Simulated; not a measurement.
# Bi2Te2Pb2S3: guest atoms put in

Aim: for Bi2Te2Pb2S3, relax the crystal and test it as a host for H.

A COD entry behind a cell of this session may itself be a prediction, so a difference from it is no test against experiment.

Computed with an electronic-structure code (DFT PBE+D3(BJ), scalar-relativistic, plane waves, PAW, unless a step's input says otherwise).

3 further runs of the same task are left out: 3 set aside as unsound or not needed.

## 1. The starting structure

The structure is trigonal, space group P-3m1 (No. 164). Conventional cell: a = 4.258 Å, b = 4.258 Å, c = 16.943 Å, α = 90.00°, β = 90.00°, γ = 120.00°. Bi (site symmetry 3m) has 3 S at 3.02 Å and 3 Te at 3.04 Å as nearest neighbours. Te (site symmetry 3m) is surrounded by 3 Bi at 3.04 Å. Around Pb (site symmetry 3m) lie 6 S at 2.99 to 3.00 Å. S (site symmetry 3m) is surrounded by 3 Pb at 2.99 Å and 3 Bi at 3.02 Å. Around S (site symmetry -3m) lie 6 Pb at 3.00 Å.

Coordinates:

```
CELL_PARAMETERS angstrom
4.25788 0.00000 0.00000
-2.12894 3.68743 0.00000
0.00000 0.00000 16.94310
ATOMIC_POSITIONS crystal
Bi 0.00000 0.00000 0.19477
Bi 0.00000 0.00000 0.80523
Te 0.33333 0.66667 0.91060
Te 0.66667 0.33333 0.08940
Pb 0.33333 0.66667 0.60123
Pb 0.66667 0.33333 0.39877
S 0.33333 0.66667 0.29817
S 0.66667 0.33333 0.70183
S 0.00000 0.00000 0.50000
```

The structure comes from the Crystallography Open Database.

## 2. Quick check of gap, pressure and forces

The input, input.yaml:

```yaml
crystal:
  lattice:
    - [4.25788, 0.0, 0.0]
    - [-2.12894, 3.6874322463, 0.0]
    - [0.0, 0.0, 16.9431]
  atoms:
    - { symbol: Bi, position: [0.0, 0.0, 0.19477] }
    - { symbol: Bi, position: [0.0, 0.0, 0.80523] }
    - { symbol: Te, position: [0.3333333333, 0.6666666667, 0.9106] }
    - { symbol: Te, position: [0.6666666667, 0.3333333333, 0.0894] }
    - { symbol: Pb, position: [0.3333333333, 0.6666666667, 0.60123] }
    - { symbol: Pb, position: [0.6666666667, 0.3333333333, 0.39877] }
    - { symbol: S, position: [0.3333333333, 0.6666666667, 0.29817] }
    - { symbol: S, position: [0.6666666667, 0.3333333333, 0.70183] }
    - { symbol: S, position: [0.0, 0.0, 0.5] }
basis:
  ecutwfc: 420
kpoints:
  mp_grid: { grid: [6, 6, 1] }
hamiltonian:
  xc: pbe
  dispersion: d3bj
scf:
  occupations: { method: gaussian, width: 0.1 }
output:
  forces: true
  stress: true
  eigenvalues: true
```

The run is started by

```console
dft run input.yaml --threads 2 --pin off --max-ram 5120MiB --backend cpu --events-out ev --progress --plain --runs-dir out
```

Log (excerpt; [...] marks lines left out):

```text
Warning: RAYON_NUM_THREADS=2 ignored (pool sized by the plan → 2); use --threads N
[...]
Pseudopotentials: kind: paw
Pseudopotential: Bi, paw, valence charge 15, recommended cutoff 420 eV (normal), Bi.paw
Pseudopotential: Te, paw, valence charge 16, recommended cutoff 420 eV (normal), Te.paw
Pseudopotential: Pb, paw, valence charge 14, recommended cutoff 420 eV (normal), Pb.paw
Pseudopotential: S, paw, valence charge 6, recommended cutoff 420 eV (normal), S.paw
Functional definition: PBE
[...]
Crystal: 9 atoms, lattice volume = 266.018 Å³
Basis set: ecut = 420 eV, 5175 PW (Γ), exchange–correlation on 60×60×240 points (8 copies of the dense FFT grid, shifted against one another)
[...]
Entropy (-TS):   -0.000085 eV (-0.009 meV/atom)
Fermi energy:    8.498568 eV
[...]
--- Forces (eV/Å), atoms counted from 1 ---
  atom   1  Bi     0.00000000     0.00000000     0.04101964
  atom   2  Bi     0.00000000    -0.00000000    -0.04101964
  atom   3  Te     0.00000000    -0.00000000     0.03694827
  atom   4  Te    -0.00000000     0.00000000    -0.03694827
  atom   5  Pb     0.00000000     0.00000000     0.03819670
  atom   6  Pb    -0.00000000    -0.00000000    -0.03819670
  atom   7  S     -0.00000000     0.00000000     0.04804316
  atom   8  S      0.00000000    -0.00000000    -0.04804316
[...]
--- Stress (GPa, compression-positive) ---
       -1.167781      -0.000000       0.000000
        0.000000      -1.167781       0.000000
        0.000000       0.000000      -1.063920
  P = ⅓ Tr σ = -1.1332 GPa (-11.332 kbar)
--- Band table (eV; the first three rows and the last of 7) ---
[...]
```

Run time: 6.1 s. Hardware: 2 threads of AMD EPYC 7R13 (Zen 3), shared host; peak memory 0.69 GiB.

The probe gives pressure -1.1 GPa, largest force 0.05 eV/Å, gap on this mesh 0.38 eV. By this gap the next run takes a mesh of 12×12×2 and a smearing of 0.02 eV.

(Part 1 of 4 ends here.)
